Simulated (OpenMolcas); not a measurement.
# Ir⁵⁺ among point charges: CASSCF and CASPT2 levels and susceptibility

How does a field of 4 point charges split the states of Ir⁵⁺, and what χT follows?

The numbers are computed with OpenMolcas 26.06 (state-averaged CASSCF and CASPT2, spin-orbit coupling by RASSI with atomic mean-field integrals), except any that are marked as measured or tabulated.

**1. What is computed**

* Species: Ir⁵⁺ (iridium, Z = 77, 72 electrons)
* Basis: ANO-RCC-VDZP [7s6p4d2f], 59 functions
* Scalar Hamiltonian: DKH2, point nucleus
* Inactive shells: 1s 2s 2p 3s 3p 3d 4s 4p 4d 4f 5s 5p
* Active space: 4 electrons in 5 orbitals (5d)
* Some configurations of this space: 5d4
* Orbitals: optimised for each spin and parity, averaged over all roots

The outer shells:

5d4
```
5d [↑ ][↑ ][↑ ][↑ ][  ]
```

The ion sits among 4 point charges of -2 e arranged as a square (D4h), 1.81 Å from the ion.

Each step is its own input file, run in one work folder so that later steps find the files of earlier ones. Labels, J, g values, rates, χT and fits are worked out afterwards by a script from the matrices that RASSI stores. The input lists half of the charges; inversion (Group=XYZ) makes the rest.

**2. GATEWAY and SEWARD: basis and integrals**

a.inp reads:

```
&GATEWAY
Coord
1

Ir 0.0 0.0 0.0
Basis=ANO-RCC-VDZP
Group=XYZ
NoMove
AngMom=0.0 0.0 0.0
AMFI
XField
2 Angstrom 0
1.810000 0.000000 0.000000 -2.000000
0.000000 1.810000 0.000000 -2.000000
&SEWARD
```

Command:

```sh
> OMP_NUM_THREADS=1 MOLCAS_MEM=1689 MOLCAS_PROJECT=a pymolcas a.inp > a.log
```

Output:

```text
Basis set label: IR.ANO-RCC...7S6P4D2F.

      Electronic valence basis set:
      ------------------
      Associated Effective Charge  77.000000 au
      Associated Actual Charge     77.000000 au
      Nuclear Model: Point charge

      Shell  nPrim  nBasis  Cartesian Spherical Contaminant
         s      24       7        X
         p      21       6        X
         d      15       4                 X
         f      11       2                 X
                  Relativistic Douglas-Kroll-Hess integrals:
                    - DKH order of Hamiltonian: 2
                    - DKH order of Properties : 0
                  Atomic mean-field integrals
```

**3. Reference wave functions, quintets of even parity, 5 roots**

a.inp reads:

```
&RASSCF
FileOrb=start.orb
Symmetry=1
Spin=5
nActEl=4 0 0
Inactive=15 19
Ras2=5 0
CIRoot=5 5 1
SDav=5
CIMx=300
Iter=120 100
PrWF=0.3
OrbListing=Nothing
MaxOrb=0
>>> COPY $Project.JobIph JOB001
```

start.orb holds the contracted functions of the basis, ordered by shell, or the orbitals of the step before.

Output (excerpt; [...] marks lines left out):

```text
[...]
      Number of active orbitals                  5
[...]
      Spin quantum number                      2.0
[...]
      Active orbitals                            5   0
[...]
      Number of CSFs                             5
      Number of root(s) required                 5
[...]
      Convergence after  8 iterations
[...]
      Natural orbitals and occupation numbers for root  1
      sym 1:   1.000000   1.000000   1.000000   1.000000  -0.000000
      Natural orbitals and occupation numbers for root  2
      sym 1:   0.000000   1.000000   1.000000   1.000000   1.000000
      Natural orbitals and occupation numbers for root  3
      sym 1:   1.000000   0.000000   1.000000   1.000000   1.000000
::    RASSCF root number  1 Total energy: -17816.99398925
::    RASSCF root number  2 Total energy: -17816.93934393
::    RASSCF root number  3 Total energy: -17816.85867678
::    RASSCF root number  4 Total energy: -17816.85867678
::    RASSCF root number  5 Total energy: -17816.83090567
```

**4. Reference wave functions, triplets of even parity, 45 roots**

a.inp reads:

```
&RASSCF
FileOrb=start.orb
Symmetry=1
Spin=3
nActEl=4 0 0
Inactive=15 19
Ras2=5 0
CIRoot=45 45 1
SDav=45
CIMx=300
Iter=120 100
PrWF=0.3
OrbListing=Nothing
MaxOrb=0
>>> COPY $Project.JobIph JOB002
```

Output (excerpt; [...] marks lines left out):

```text
[...]
      Number of active orbitals                  5
[...]
      Spin quantum number                      1.0
[...]
      Active orbitals                            5   0
[...]
      Number of CSFs                            45
      Number of root(s) required                45
[...]
      Convergence after  7 iterations
[...]
      Natural orbitals and occupation numbers for root  1
      sym 1:   0.980543   0.046410   1.763027   0.229476   0.980543
      Natural orbitals and occupation numbers for root  2
      sym 1:   0.995494   0.136924   1.839521   0.042437   0.985623
      Natural orbitals and occupation numbers for root  3
      sym 1:   1.839521   0.136924   0.985623   0.042437   0.995494
::    RASSCF root number  1 Total energy: -17816.91556140
::    RASSCF root number  2 Total energy: -17816.91085617
::    RASSCF root number  3 Total energy: -17816.91085617
[...]
::    RASSCF root number 27 Total energy: -17816.76215292
::    RASSCF root number 28 Total energy: -17816.74194004
::    RASSCF root number 29 Total energy: -17816.74194004
::    RASSCF root number 30 Total energy: -17816.73686089
```

**5. Reference wave functions, singlets of even parity, 50 roots**

a.inp reads:

```
&RASSCF
FileOrb=start.orb
Symmetry=1
Spin=1
nActEl=4 0 0
Inactive=15 19
Ras2=5 0
CIRoot=50 50 1
SDav=50
CIMx=300
Iter=120 100
PrWF=0.3
OrbListing=Nothing
MaxOrb=0
>>> COPY $Project.JobIph JOB003
```

Output (excerpt; [...] marks lines left out):

```text
[...]
      Number of active orbitals                  5
[...]
      Spin quantum number                      0.0
[...]
      Active orbitals                            5   0
[...]
      Number of CSFs                            50
      Number of root(s) required                50
[...]
      Convergence after  7 iterations
[...]
      Natural orbitals and occupation numbers for root  1
      sym 1:   0.224346   1.523670   0.677063   0.051250   1.523670
      Natural orbitals and occupation numbers for root  2
      sym 1:   0.128565   1.828946   0.984819   0.052765   1.004906
      Natural orbitals and occupation numbers for root  3
      sym 1:   0.128565   1.004906   1.828946   0.052765   0.984819
::    RASSCF root number  1 Total energy: -17816.87439412
::    RASSCF root number  2 Total energy: -17816.87346111
::    RASSCF root number  3 Total energy: -17816.87346111
[...]
::    RASSCF root number 27 Total energy: -17816.71470024
::    RASSCF root number 28 Total energy: -17816.71071894
::    RASSCF root number 29 Total energy: -17816.70240252
::    RASSCF root number 30 Total energy: -17816.70240252
```

**6. RASSI: spin-orbit coupling between the states**

a.inp reads:

```
&RASSI
NrOfJobIphs=3 5 45 50
1 2 3 4 5
1 2 3 4 5 6 7 8 9 10 11 12 13 14 15 16 17 18 19 20 21 22 23 24 25 26 27
28 29 30 31 32 33 34 35 36 37 38 39 40 41 42 43 44 45
1 2 3 4 5 6 7 8 9 10 11 12 13 14 15 16 17 18 19 20 21 22 23 24 25 26 27
28 29 30 31 32 33 34 35 36 37 38 39 40 41 42 43 44 45 46 47 48 49 50
IphNames
JOB001
JOB002
JOB003
EJob
SpinOrbit
DIPRint=1.0
SOCoupling=1000.0
Subsets=2
Property=9
'ANGMOM' 1 'ANGMOM' 2 'ANGMOM' 3 'MLTPL  1' 1 'MLTPL  1' 2 'MLTPL  1' 3
'AMFI' 1 'AMFI' 2 'AMFI' 3
SOProperty=3
'ANGMOM' 1 'ANGMOM' 2 'ANGMOM' 3
```

Command:

```sh
> OMP_NUM_THREADS=1 MOLCAS_MEM=1689 MOLCAS_PROJECT=a pymolcas a.inp > a.log
```

Output (excerpt; [...] marks lines left out):

```text
SPIN-FREE ENERGIES:
  (Shifted by EMIN (a.u.) =     -17816.9939892486)
 SF State       Relative EMIN(au)   Rel lowest level(eV)    D:o, cm**(-1)      L_eff
     1             0.0000000000        0.0000000000              0.0000         2.0
     2             0.0546453163        1.4869748096          11993.2607         2.0
     6             0.0784278440        2.1341303556          17212.9222         3.7
     7             0.0831330809        2.2621663744          18245.6023         2.9
     8             0.0831330809        2.2621663744          18245.6023         2.9
     9             0.0919045441        2.5008500477          20170.7159         4.2
    10             0.0919045441        2.5008500477          20170.7159         4.2
    11             0.0982751714        2.6742036466          21568.9070         4.5
    12             0.1098614241        2.9894816455          24111.7956         4.1
    13             0.1103339427        3.0023395319          24215.5014         3.6
[...]
Eigenvalues of complex Hamiltonian:
   -----------------------------------
  (Shifted by EMIN (a.u.) =     -17816.9939892486)
 SO State       Relative EMIN(au)   Rel lowest level(eV)    D:o, cm**(-1)     J-value
     1            -0.0364350676        0.0000000000              0.0000         1.3
     2            -0.0293737569        0.1921480525           1549.7786         1.4
     3            -0.0197910410        0.4529070366           3652.9416         2.0
     4            -0.0197910410        0.4529070366           3652.9416         2.0
     5            -0.0156547368        0.5654616092           4560.7555         2.3
     6             0.0232393986        1.6238249484          13097.0315         2.7
     7             0.0315764319        1.8506871817          14926.7988         2.4
     8             0.0315764319        1.8506871818          14926.7988         2.4
     9             0.0374334287        2.0100641839          16212.2610         2.0
    10             0.0455776697        2.2316802709          17999.7153         1.6
    11             0.0480555028        2.2991055455          18543.5368         2.9
[...]
```

Time for these steps: 24 s (1 thread, shared host).

Spin-free states, with their symmetry labels:

```tsv
state	degeneracy	E (cm-1)	free-ion L (%)
5B1	1	0	D (100)
5B2	1	11993	D (100)
3A2	1	17213	F (44)
3E	2	18246	F (37)
3E	2	20171	H (43)
3B1	1	21569	H (59)
3A1	1	24112	G (52)
3A2	1	24216	G (33)
3B1	1	24962	F (49)
1A1	1	26248	I (71)
1E	2	26453	I (64)
1B1	1	27030	I (60)
1B2	1	28065	G (31)
5E	2	29698	D (100)
1A1	1	30184	D (49)
3E	2	31095	F (51)
3E	2	32408	H (53)
3B2	1	32434	F (65)
1E	2	32600	I (34)
3B2	1	33666	H (64)
1A2	1	35132	G (64)
3A2	1	35699	P (44)
5A1	1	35793	D (100)
1B1	1	36090	F (33)
```

With spin-orbit coupling:

```csv
E (cm-1),Degeneracy,Label,2S+1,g
0.0,1,A1,5,
1550,1,A2,5,
3653,2,E,5,0.00 0.00 1.79
4561,1,B1,5,
13097,1,B2,3,
14927,2,E,5,0.00 0.00 4.62
16212,1,A1,5,
18000,1,A2,5,
18544,1,B1,3,
18658,2,E,3,0.00 0.00 1.34
19805,1,B2,3,
20077,1,A1,5,
21768,1,A1,3,
22442,2,E,3,0.00 0.00 0.53
22675,1,A1,3,
22926,1,B2,3,
23247,1,B1,3,
23999,2,E,3,0.00 0.00 0.60
25808,1,A1,3,
26227,1,A2,3,
26517,2,E,3,0.00 0.00 2.36
26791,2,E,3,0.00 0.00 1.40
27244,1,B2,3,
27808,2,E,3,0.00 0.00 1.66
```

The table of states holds 24 of 76 computed; the rest, higher up, is left out. Principal g values are given for doublets only; a zero marks a field direction without first-order Zeeman splitting.

Powder χT (cm³ K/mol): 0.00 at 2 K, 0.00 at 5 K, 0.01 at 10 K, 0.02 at 20 K, 0.04 at 50 K, 0.09 at 100 K, 0.13 at 150 K, 0.18 at 200 K, 0.22 at 250 K, 0.26 at 300 K.

**7. CASPT2: IPEA 0.25, imaginary shift 0.1 (closed shells correlated: 5s 5p)**

a.inp reads:

```
>>> COPY JOB001 $Project.JobIph
&CASPT2
Multistate=5 1 2 3 4 5
NoMult
Frozen=14 16
IPEA=0.25
Imaginary=0.1
MaxIter=60
WThr=0.0 0.3 0.05
PrWF=0.5
NoMix
>>> COPY JOB002 $Project.JobIph
&CASPT2
Multistate=45 1 2 3 4 5 6 7 8 9 10 11 12 13 14 15 16 17 18 19 20 21 22
23 24 25 26 27 28 29 30 31 32 33 34 35 36 37 38 39 40 41 42 43 44 45
NoMult
Frozen=14 16
IPEA=0.25
Imaginary=0.1
MaxIter=60
WThr=0.0 0.3 0.05
PrWF=0.5
NoMix
>>> COPY JOB003 $Project.JobIph
&CASPT2
Multistate=50 1 2 3 4 5 6 7 8 9 10 11 12 13 14 15 16 17 18 19 20 21 22
23 24 25 26 27 28 29 30 31 32 33 34 35 36 37 38 39 40 41 42 43 44 45 46
47 48 49 50
NoMult
Frozen=14 16
IPEA=0.25
Imaginary=0.1
MaxIter=60
WThr=0.0 0.3 0.05
PrWF=0.5
NoMix
```

Command:

```sh
> OMP_NUM_THREADS=1 MOLCAS_MEM=1689 MOLCAS_PROJECT=a pymolcas a.inp > a.log
```

Output (excerpt; [...] marks lines left out):

```text
[...]
      Active orbitals                            5   0
[...]
      E2 (Variational):          -0.1569653996
      Total energy:          -17817.1509546483
[...]
::    CASPT2 Root  1     Total energy: -17817.15095465
::    CASPT2 Root  2     Total energy: -17817.09527017
[...]
::    CASPT2 Root 27     Total energy: -17816.88192413
::    CASPT2 Root 28     Total energy: -17816.87344101
::    CASPT2 Root 29     Total energy: -17816.87123247
::    CASPT2 Root 30     Total energy: -17816.87123248
```

This run: 7.2 s of run time, 1 thread, shared host.

SS-CASPT2: lowest energy less the reference's lowest, -0.1570 hartree; reference weights 0.961 to 0.971.

Spin-free states, with their symmetry labels:

```tsv
state	degeneracy	E (cm-1)	free-ion L (%)
5B1	1	0	D (100)
5B2	1	12221	D (100)
3A2	1	14700	F (44)
3E	2	16085	F (37)
3E	2	18462	H (43)
3B1	1	20245	H (59)
3A2	1	22215	G (33)
3A1	1	22449	G (52)
3B1	1	22850	F (49)
1B1	1	24259	I (60)
1B2	1	24535	G (31)
1E	2	24607	I (64)
1A1	1	24674	I (71)
1A1	1	26595	D (49)
3E	2	29518	F (51)
3B2	1	29779	F (65)
1E	2	29786	I (34)
5E	2	29873	D (100)
3E	2	30980	H (53)
1B1	1	32301	F (33)
1A2	1	32398	G (64)
3B2	1	32655	H (64)
1A1	1	33856	G (80)
3A2	1	33941	P (44)
```

With spin-orbit coupling:

```
E (cm-1)  Degeneracy  Label  2S+1               g
       0           1     A1     5                
    1850           1     A2     5                
    3870           2      E     5  0.00 0.00 1.72
    4740           1     B1     5                
   12330           1     B2     3                
   14500           2      E     3  0.00 0.00 3.25
   15490           1     A1     3                
   17130           1     B1     3                
   17520           2      E     3  0.00 0.00 0.25
   18300           1     A2     5                
   19290           1     B2     5                
   19450           1     A1     3                
   20390           1     A1     3                
   21240           2      E     3  0.00 0.00 0.46
   21430           1     B2     3                
   21660           1     A1     3                
   21840           1     B1     3                
   22880           2      E     3  0.00 0.00 1.01
   24560           1     A1     3                
   25190           1     A2     3                
   25270           2      E     3  0.00 0.00 2.04
   25660           2      E     3  0.00 0.00 1.41
   26330           1     B2     3                
   26740           1     A2     3
```

Powder χT (cm³ K/mol): 0.00 at 2 K, 0.00 at 5 K, 0.01 at 10 K, 0.01 at 20 K, 0.04 at 50 K, 0.07 at 100 K, 0.11 at 150 K, 0.15 at 200 K, 0.19 at 250 K, 0.22 at 300 K.

**8. The methods side by side**

A. CASSCF
B. SS-CASPT2, IPEA 0.25, imaginary shift 0.1 (closed shells correlated: 5s 5p)

```tsv
method	ground state	first state of that spin (cm-1)	first gap with spin-orbit (cm-1)	χT at 300 K
A	5B1	5B2 11990	1549.8	0.26
B	5B1	5B2 12220	1851.1	0.22
```

**9. What came out**

| quantity | value |
| --- | --- |
| method | SS-CASPT2, IPEA 0.25, imaginary shift 0.1 (closed shells correlated: 5s 5p) |
| spin-free ground state | 5B1, 1-fold in its orbital part |
| first state of the same spin within the active space | 5B2 at 12200 cm⁻¹ |
| lowest level | 1-fold A1 |
| next level | 1851.1 cm⁻¹ |
| χT at 300 K | 0.22 cm³ K/mol |
| effective moment at 300 K | 1.34 μB |

Cost by method:

```tsv
method	time of its own steps	time with the reference
A. CASSCF	24 s	24 s
B. SS-CASPT2, IPEA 0.25, imaginary shift 0.1, +5s 5p	7.2 s	31 s
```

Times are of one thread on a shared host.

What this shows: The spin-free ground state (5B1) comes to 100 % from free-ion D terms and keeps the highest spin of the shell. χT at 300 K is 0.22, against 3.01 cm³ K/mol for the spin alone, so spin-orbit coupling lowers it. An active space of the d shell alone favours high spin; real ions in strong fields can be low spin. The field of point charges can differ much from that of real complexes. With metal d orbitals alone active, the gaps between spin states are rough; where two lie within a few thousand cm-1, their order is open. This is an electrostatic model: the charges have no orbitals.

Of two timed runs behind this, the shorter took 7.2 s of wall time and the longer 24 s, on one thread (processor not recorded).
